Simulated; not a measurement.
# Sm(CH2SiH3)3 (C3H15Si3Sm) (sextet): a spread of methods and bases

How do the results and run time of Sm(CH2SiH3)3 (C3H15Si3Sm) (sextet) respond when the settings are drawn wide?

Computed with an electronic-structure code, Gaussian basis. Level: the settings change from run to run.

3 further runs of the same task are left out: 3 that didn't finish. Runs told in other sessions of the task aren't counted.

### 1 The geometry

An earlier PBE0-D4/def2-SVP relaxation fixed the geometry. Sm takes a core potential in def2 sets; no spin-orbit term is included.

22 atoms, charge 0, spin multiplicity 6.

Atoms are counted from 1 here; the program's logs count them from 0.

Angles: C2–Sm1–Si3 35.9°, C2–Sm1–C9 113.6°, C2–Sm1–Si10 104.1°, C2–Sm1–C16 125.5°, C2–Sm1–Si17 131.2°, Si3–Sm1–C9 113.0°, Si3–Sm1–Si10 121.4°, Si3–Sm1–C16 132.5°, Si3–Sm1–Si17 112.3°, C9–Sm1–Si10 27.7°, C9–Sm1–C16 113.4°, C9–Sm1–Si17 114.0°, Si10–Sm1–C16 104.6°, Si10–Sm1–Si17 123.1°, C16–Sm1–Si17 35.9°, Sm1–C2–Si3 92.0°, Sm1–C2–H4 114.2°, Sm1–C2–H5 112.5° and more.

As a file:

```xyz
22
C3H15Si3Sm
Sm    0.1039   -0.1942    0.0276
C     2.4865    0.0676    0.6148
Si    2.9784    0.1339   -1.1479
H     2.7152    0.9911    1.1736
H     2.8859   -0.8071    1.1575
H     1.6313   -0.1025   -1.9050
H     3.4145    1.4601   -1.6820
H     3.8382   -0.9583   -1.7008
C    -1.1320    1.8670    0.0723
Si   -1.5345    2.5085    1.7657
H    -0.5217    2.6102   -0.4801
H    -2.0656    1.7016   -0.5022
H    -2.3637    1.5006    2.5140
H    -0.2707    2.6873    2.5628
H    -2.2748    3.8145    1.8450
C    -1.2818   -2.1771    0.5109
Si   -1.4412   -2.5714   -1.2693
H    -0.7685   -2.9563    1.0987
H    -2.2386   -1.9119    0.9914
H    -2.7801   -2.3892   -1.9073
H    -0.5911   -1.4567   -1.9638
H    -0.7895   -3.8177   -1.7759
```

### 2 PBE0/def2-mTZVP

This run has atoms shaken by 0.03 Å, the search for lower states set to off.

The input, in.yaml:

```yaml
crystal:
  periodic: [false, false, false]
  atoms:
    - {symbol: Sm, position_ang: [0.115098, -0.187301, -0.018784]}
    - {symbol: C, position_ang: [2.546496, 0.088194, 0.538265]}
    - {symbol: Si, position_ang: [2.895393, 0.135156, -1.144552]}
    - {symbol: H, position_ang: [2.751771, 0.987604, 1.172993]}
    - {symbol: H, position_ang: [2.877057, -0.788352, 1.121160]}
    - {symbol: H, position_ang: [1.660213, -0.116818, -1.844892]}
    - {symbol: H, position_ang: [3.407521, 1.487961, -1.608099]}
    - {symbol: H, position_ang: [3.831808, -0.999685, -1.693768]}
    - {symbol: C, position_ang: [-1.117333, 1.898995, 0.080852]}
    - {symbol: Si, position_ang: [-1.575937, 2.547486, 1.762498]}
    - {symbol: H, position_ang: [-0.506298, 2.606234, -0.501421]}
    - {symbol: H, position_ang: [-2.065340, 1.710514, -0.525305]}
    - {symbol: H, position_ang: [-2.407705, 1.520762, 2.503994]}
    - {symbol: H, position_ang: [-0.276931, 2.650975, 2.544188]}
    - {symbol: H, position_ang: [-2.265083, 3.777536, 1.896291]}
    - {symbol: C, position_ang: [-1.260581, -2.231507, 0.559241]}
    - {symbol: Si, position_ang: [-1.462768, -2.590153, -1.283061]}
    - {symbol: H, position_ang: [-0.790368, -2.892733, 1.154588]}
    - {symbol: H, position_ang: [-2.204242, -1.912475, 0.932817]}
    - {symbol: H, position_ang: [-2.808573, -2.374654, -1.945711]}
    - {symbol: H, position_ang: [-0.573384, -1.445925, -1.963065]}
    - {symbol: H, position_ang: [-0.804803, -3.800528, -1.753822]}
basis:
  gaussian: {orbitals: def2-mTZVP}
magnetization: {spin_polarized: true, initial_magnetization: 5}
hamiltonian: {xc: {name: PBE0}}
scf: {lower_state_search: off}
```

Started as:

```
$ dft run in.yaml --threads 4 --pin off --events-out ev --progress --plain --max-ram 6963MiB
```

What it wrote:

```text
Functional definition: PBE0
  name "PBE0"
  cite "Adamo & Barone, J. Chem. Phys. 110, 6158 (1999) doi:10.1063/1.478522"
  cite "Perdew, Burke & Ernzerhof, Phys. Rev. Lett. 77, 3865 (1996) doi:10.1103/PhysRevLett.77.3865"
  parent pbe
  parameter a = 0.25
  parameter kappa = 0.804
  parameter beta = 0.06672455060314922
  exchange = (1 - a)*pbe_x(kappa = kappa, mu = beta*pi^2/3) + a*exact_x
  correlation = pbe_c(beta = beta)
these checks for a lower state are left out or cut short: stability, starts, cluster_reference, orbital_swaps, neighbouring_geometries, increment
basis functions trapped inside cores are left out: 1
2301 factors; integrals over basis functions are off by at most 1.1e-3 eV
mean field evaluation 1: about -44839.1575 eV, gradient 1.0e2 eV
mean field evaluation 2: about -43373.0114 eV, gradient 8.6e2 eV
mean field evaluation 4: about -44865.3877 eV, gradient 4.7e1 eV
mean field evaluation 8: about -44876.2189 eV, gradient 1.8e0 eV
mean field evaluation 16: about -44876.3940 eV, gradient 4.7e-1 eV
mean field evaluation 32: about -44876.5367 eV, gradient 1.6e-1 eV
mean field -44876.56079229 eV, -1649.1831906913 hartree, gradient 2.8e-6 eV, S^2 8.869244; 0 other end points of the search recorded, 0 dependent functions left out
reference -44876.56085494 eV, -1649.1831929937 hartree; 57, 52 occupied and 179, 184 virtual orbitals, 2301 factors
Total energy: -44876.56085494 eV, -1649.1831929937 hartree
Checks for a lower state left out: stability, starts, cluster_reference, orbital_swaps, neighbouring_geometries, increment
```

Wall time 26 s (4 threads of AMD EPYC 9R45, shared host); peak memory 1.4 GiB.

⟨S²⟩ 8.869. The spin excess of 0.12 shows a contaminated determinant.

### 3 wPBEh/def2-SVP

Options: restricted open-shell orbitals, a grid of angular degree 23, a point charge of 2.00 e beside it, high accuracy.

The input, in.yaml:

```yaml
crystal:
  periodic: [false, false, false]
  atoms:
    - {symbol: Sm, position_ang: [0.103933, -0.194159, 0.027554]}
    - {symbol: C, position_ang: [2.486484, 0.067560, 0.614795]}
    - {symbol: Si, position_ang: [2.978422, 0.133906, -1.147913]}
    - {symbol: H, position_ang: [2.715187, 0.991063, 1.173648]}
    - {symbol: H, position_ang: [2.885948, -0.807132, 1.157457]}
    - {symbol: H, position_ang: [1.631346, -0.102477, -1.905032]}
    - {symbol: H, position_ang: [3.414457, 1.460075, -1.681979]}
    - {symbol: H, position_ang: [3.838203, -0.958333, -1.700844]}
    - {symbol: C, position_ang: [-1.131956, 1.867013, 0.072283]}
    - {symbol: Si, position_ang: [-1.534542, 2.508506, 1.765741]}
    - {symbol: H, position_ang: [-0.521715, 2.610218, -0.480083]}
    - {symbol: H, position_ang: [-2.065558, 1.701590, -0.502162]}
    - {symbol: H, position_ang: [-2.363730, 1.500608, 2.514000]}
    - {symbol: H, position_ang: [-0.270750, 2.687288, 2.562793]}
    - {symbol: H, position_ang: [-2.274833, 3.814507, 1.844987]}
    - {symbol: C, position_ang: [-1.281833, -2.177066, 0.510878]}
    - {symbol: Si, position_ang: [-1.441217, -2.571405, -1.269258]}
    - {symbol: H, position_ang: [-0.768479, -2.956307, 1.098672]}
    - {symbol: H, position_ang: [-2.238639, -1.911887, 0.991448]}
    - {symbol: H, position_ang: [-2.780079, -2.389229, -1.907335]}
    - {symbol: H, position_ang: [-0.591110, -1.456680, -1.963781]}
    - {symbol: H, position_ang: [-0.789517, -3.817661, -1.775890]}
basis:
  gaussian: {orbitals: def2-SVP, final_grid: {core_spheres: 8, valence_spheres: 7, degree: 23}, point_charges: [{charge: 2.00, position_ang: [8.520, 0.252, 0.212]}]}
magnetization: {spin_polarized: false, initial_magnetization: 5}
hamiltonian: {xc: {name: wPBEh}}
accuracy: high
```

The command is unchanged.

What it wrote, cut to the lines that bear on the results:

```text
Functional definition: wPBEh
  name "wPBEh"
  cite "Heyd, Scuseria & Ernzerhof, J. Chem. Phys. 118, 8207 (2003) doi:10.1063/1.1564060"
  cite "Krukau, Vydrov, Izmaylov & Scuseria, J. Chem. Phys. 125, 224106 (2006) doi:10.1063/1.2404663"
  cite "Heyd & Scuseria, J. Chem. Phys. 120, 7274 (2004) doi:10.1063/1.1668634"
  cite "Ernzerhof & Perdew, J. Chem. Phys. 109, 3313 (1998) doi:10.1063/1.476928"
  cite "Perdew, Burke & Ernzerhof, Phys. Rev. Lett. 77, 3865 (1996) doi:10.1103/PhysRevLett.77.3865"
  parent pbe
[...]
basis functions trapped inside cores are left out: 1
5572 factors; integrals over basis functions are off by at most 6.4e-8 eV
179 factors; integrals over basis functions are off by at most 2.3e-9 eV
[...]
mean field -44867.65767616 eV, -1648.8560072083 hartree, gradient 2.1e-8 eV, S^2 8.750000; 14 other end points of the search recorded, 0 dependent functions left out
reference -44867.65768686 eV, -1648.8560076016 hartree; 57, 52 occupied and 191, 196 virtual orbitals, 5572 factors
Total energy: -44867.65768686 eV, -1648.8560076016 hartree
```

Run time: 2.2 min. Hardware: 4 threads of AMD EPYC 9R45, shared host; peak memory 3.2 GiB.

### 4 RPA/def2-mTZVP

Options: coordinates scaled by 0.92, high accuracy.

The input, in.yaml:

```yaml
crystal:
  periodic: [false, false, false]
  atoms:
    - {symbol: Sm, position_ang: [0.095618, -0.178626, 0.025350]}
    - {symbol: C, position_ang: [2.287565, 0.062156, 0.565611]}
    - {symbol: Si, position_ang: [2.740149, 0.123193, -1.056080]}
    - {symbol: H, position_ang: [2.497972, 0.911778, 1.079756]}
    - {symbol: H, position_ang: [2.655072, -0.742562, 1.064861]}
    - {symbol: H, position_ang: [1.500838, -0.094279, -1.752629]}
    - {symbol: H, position_ang: [3.141300, 1.343269, -1.547420]}
    - {symbol: H, position_ang: [3.531147, -0.881666, -1.564777]}
    - {symbol: C, position_ang: [-1.041400, 1.717652, 0.066500]}
    - {symbol: Si, position_ang: [-1.411779, 2.307825, 1.624482]}
    - {symbol: H, position_ang: [-0.479978, 2.401401, -0.441676]}
    - {symbol: H, position_ang: [-1.900314, 1.565463, -0.461989]}
    - {symbol: H, position_ang: [-2.174632, 1.380559, 2.312880]}
    - {symbol: H, position_ang: [-0.249090, 2.472305, 2.357769]}
    - {symbol: H, position_ang: [-2.092847, 3.509347, 1.697388]}
    - {symbol: C, position_ang: [-1.179286, -2.002901, 0.470008]}
    - {symbol: Si, position_ang: [-1.325920, -2.365693, -1.167717]}
    - {symbol: H, position_ang: [-0.707001, -2.719802, 1.010778]}
    - {symbol: H, position_ang: [-2.059548, -1.758936, 0.912133]}
    - {symbol: H, position_ang: [-2.557673, -2.198091, -1.754748]}
    - {symbol: H, position_ang: [-0.543821, -1.340145, -1.806679]}
    - {symbol: H, position_ang: [-0.726356, -3.512248, -1.633819]}
basis:
  gaussian: {orbitals: def2-mTZVP}
magnetization: {spin_polarized: true, initial_magnetization: 5}
hamiltonian: {xc: {name: HF}}
correlation: {method: rpa}
accuracy: high
scf: {omitted_lower_state_checks: [starts]}
```

The command is unchanged.

What it wrote, cut to the lines that bear on the results:

```text
Functional definition: HF
  name "HF"
  cite "Fock, Z. Phys. 61, 126 (1930) doi:10.1007/BF01340294"
  parent pbe
[...]
basis functions trapped inside cores are left out: 1
5010 factors; integrals over basis functions are off by at most 4.4e-8 eV
[...]
mean field -44764.17867155 eV, -1645.0532239295 hartree, gradient 2.0e-8 eV, S^2 8.759790; 0 other end points of the search recorded, 0 dependent functions left out
22 core orbitals not correlated, not the lowest: weight in the atoms' cores, before any rotation towards them, 1.000 or more for the frozen orbitals, at most 0.000 for the correlated occupied ones
reference -44764.17867155 eV, -1645.0532239295 hartree; 35, 30 occupied and 179, 184 virtual orbitals, 5010 factors
Total energy: -44808.78608294 eV, -1646.6925160620 hartree
Checks for a lower state left out: starts
```

It took 62 s on 4 threads of AMD EPYC 9R45, shared host; peak memory 3.3 GiB.

⟨S²⟩ 8.760.

### 5 PBE0/def2-TZVP

This run has D3(BJ) with three-body dispersion, the search for lower states set to light.

The input, in.yaml:

```yaml
crystal:
  periodic: [false, false, false]
  atoms:
    - {symbol: Sm, position_ang: [0.103933, -0.194159, 0.027554]}
    - {symbol: C, position_ang: [2.486484, 0.067560, 0.614795]}
    - {symbol: Si, position_ang: [2.978422, 0.133906, -1.147913]}
    - {symbol: H, position_ang: [2.715187, 0.991063, 1.173648]}
    - {symbol: H, position_ang: [2.885948, -0.807132, 1.157457]}
    - {symbol: H, position_ang: [1.631346, -0.102477, -1.905032]}
    - {symbol: H, position_ang: [3.414457, 1.460075, -1.681979]}
    - {symbol: H, position_ang: [3.838203, -0.958333, -1.700844]}
    - {symbol: C, position_ang: [-1.131956, 1.867013, 0.072283]}
    - {symbol: Si, position_ang: [-1.534542, 2.508506, 1.765741]}
    - {symbol: H, position_ang: [-0.521715, 2.610218, -0.480083]}
    - {symbol: H, position_ang: [-2.065558, 1.701590, -0.502162]}
    - {symbol: H, position_ang: [-2.363730, 1.500608, 2.514000]}
    - {symbol: H, position_ang: [-0.270750, 2.687288, 2.562793]}
    - {symbol: H, position_ang: [-2.274833, 3.814507, 1.844987]}
    - {symbol: C, position_ang: [-1.281833, -2.177066, 0.510878]}
    - {symbol: Si, position_ang: [-1.441217, -2.571405, -1.269258]}
    - {symbol: H, position_ang: [-0.768479, -2.956307, 1.098672]}
    - {symbol: H, position_ang: [-2.238639, -1.911887, 0.991448]}
    - {symbol: H, position_ang: [-2.780079, -2.389229, -1.907335]}
    - {symbol: H, position_ang: [-0.591110, -1.456680, -1.963781]}
    - {symbol: H, position_ang: [-0.789517, -3.817661, -1.775890]}
basis:
  gaussian: {orbitals: def2-TZVP}
magnetization: {spin_polarized: true, initial_magnetization: 5}
hamiltonian: {xc: {name: PBE0}, dispersion: d3bjatm}
scf: {lower_state_search: light}
output: {forces: true}
```

The command is unchanged.

What it wrote, cut to the lines that bear on the results:

```text
Functional definition: PBE0
  name "PBE0"
  cite "Adamo & Barone, J. Chem. Phys. 110, 6158 (1999) doi:10.1063/1.478522"
  cite "Perdew, Burke & Ernzerhof, Phys. Rev. Lett. 77, 3865 (1996) doi:10.1103/PhysRevLett.77.3865"
  parent pbe
[...]
basis functions trapped inside cores are left out: 1
2926 factors; their error is unknown
[...]
mean field -44879.31852543 eV, -1649.2845355147 hartree, gradient 7.7e-7 eV, S^2 8.814479; 6 other end points of the search recorded, 0 dependent functions left out
[...]
reference -44879.31858512 eV, -1649.2845377083 hartree; 57, 52 occupied and 329, 334 virtual orbitals, 2926 factors
Total energy: -44879.86862225 eV, -1649.3047512001 hartree
Atom 0 at     0.103933    -0.194159     0.027554 Å, force    -0.006741     0.063146    -0.089482 eV/Å
Atom 1 at     2.486484     0.067560     0.614795 Å, force     0.122989    -0.010256     0.088065 eV/Å
[...]
Atom 12 at    -2.363730     1.500608     2.514000 Å, force     0.090464     0.093236    -0.086379 eV/Å
Atom 13 at    -0.270750     2.687288     2.562793 Å, force    -0.120519    -0.028329    -0.090713 eV/Å
Atom 14 at    -2.274833     3.814507     1.844987 Å, force     0.082913    -0.146726    -0.012128 eV/Å
Atom 15 at    -1.281833    -2.177066     0.510878 Å, force    -0.049315    -0.095118     0.060445 eV/Å
Atom 16 at    -1.441217    -2.571405    -1.269258 Å, force     0.033870     0.041061     0.106616 eV/Å
Atom 17 at    -0.768479    -2.956307     1.098672 Å, force    -0.167238     0.201146    -0.174827 eV/Å
Atom 18 at    -2.238639    -1.911887     0.991448 Å, force     0.267734    -0.090239    -0.138505 eV/Å
Atom 19 at    -2.780079    -2.389229    -1.907335 Å, force     0.134310    -0.009805     0.064803 eV/Å
Atom 20 at    -0.591110    -1.456680    -1.963781 Å, force    -0.054377    -0.066506     0.076402 eV/Å
Atom 21 at    -0.789517    -3.817661    -1.775890 Å, force    -0.059694     0.131026     0.054406 eV/Å
Dipole moment:     0.175970    -0.300689    -0.210047 e Å
```

Run time: 10 min. Hardware: 4 threads of AMD EPYC 9R45, shared host; peak memory 2.2 GiB.

Largest force 0.342 eV/Å, dipole 1.95 D, ⟨S²⟩ 8.814.

### 6 The runs in one table

| level | charge | multiplicity | geometry | functions | energy (eV) | time |
| --- | --- | --- | --- | --- | --- | --- |
| PBE0/def2-mTZVP | 0 | 6 | shaken | 236 | -44876.561 | 26 s |
| wPBEh/def2-SVP | 0 | 6 | relaxed, point charge | 248 | -44867.658 | 2.2 min |
| RPA/def2-mTZVP | 0 | 6 | scaled | 236 | -44808.786 | 62 s |
| PBE0/def2-TZVP | 0 | 6 | relaxed | 386 | -44879.869 | 10 min |

### 7 Summary of results

```
quantity                   value
    runs                       4
quickest   PBE0/def2-mTZVP, 26 s
 slowest  PBE0/def2-TZVP, 10 min
```

**Reading.** The runs differ in state or geometry as well as level, so their energies can't be set against each other. Run time spans a factor of 23, from PBE0/def2-mTZVP to PBE0/def2-TZVP. The jobs differ in tasks and options as well as level. At the PBE0-D4/def2-SVP geometry and in the same state, the sound runs without point charges leave forces up to 0.34 eV/Å (PBE0/def2-TZVP).
